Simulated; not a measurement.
Set up this calculation, as the native input.

```
Task                : band structure
Functional          : LDA
Potentials or basis : all-electron LAPW, scalar-relativistic
Cutoff              : 255 eV (chosen from the basis error)
Basis error allowed : 0.002 eV/atom
k mesh              : 8 × 8 × 4
Occupations         : fermi-dirac, width 0.05 eV
Spin                : no spin polarisation
```

The system is HfTeSe.

```xyz
3
Lattice="3.8840 0.0000 0.0000 -1.9420 3.3637 0.0000 0.0000 0.0000 6.7696" Properties=species:S:1:pos:R:3 pbc="T T T"
Hf    0.0000    0.0000    6.6461
Te    1.9420    1.1212    1.6972
Se    0.0000    2.2424    5.1958
```

The cell comes from a database or a generator and needn't be the stable form of this composition.

The input as run:

input.yaml

```yaml
crystal:
  lattice:
    - [3.8840129109, 0.0, 0.0]
    - [-1.9420064555, 3.3636538495, 0.0]
    - [0.0, 0.0, 6.76957965]
  atoms:
    - { symbol: Hf, position: [0.0, 0.0, 0.98176568] }
    - { symbol: Te, position: [0.6666666667, 0.3333333333, 0.250715] }
    - { symbol: Se, position: [0.3333333333, 0.6666666667, 0.76751931] }
kpoints:
  mp_grid: { grid: [8, 8, 4] }
  band_path:
    path:
      - [0.0, 0.0, 0.0]
      - [0.5, 0.0, 0.0]
      - [0.3333333333, 0.3333333333, 0.0]
      - [0.0, 0.0, 0.0]
      - [0.0, 0.0, 0.5]
      - [0.5, 0.0, 0.5]
      - [0.3333333333, 0.3333333333, 0.5]
      - [0.0, 0.0, 0.5]
    npoints: 10
scf:
  occupations: { method: fermi_dirac, width: 0.05 }
hamiltonian:
  xc: lda
  pseudopotentials: { kind: all_electron, lapw: { basis_error: 0.002 } }
output:
  forces: true
  stress: true
  eigenvalues: true
```

Potentials or basis: all-electron LAPW, scalar-relativistic.

Run with:

```console
$ dft run input.yaml --threads 2 --pin off --max-ram 8192MiB --backend cpu --events-out ev --progress --plain --runs-dir out
```

It gave:

The pressure is -3.8 GPa, the largest force is 0.249 eV/Å and the band gap along the path is none (metal or under the smearing width).

Caveat: spin-orbit coupling is left out, which moves the levels of the heavy elements.

Run time: 52 s on 2 threads of AMD EPYC 7R43 64-Core Processor (Zen 3), on a shared host, peak memory 0.52 GiB.
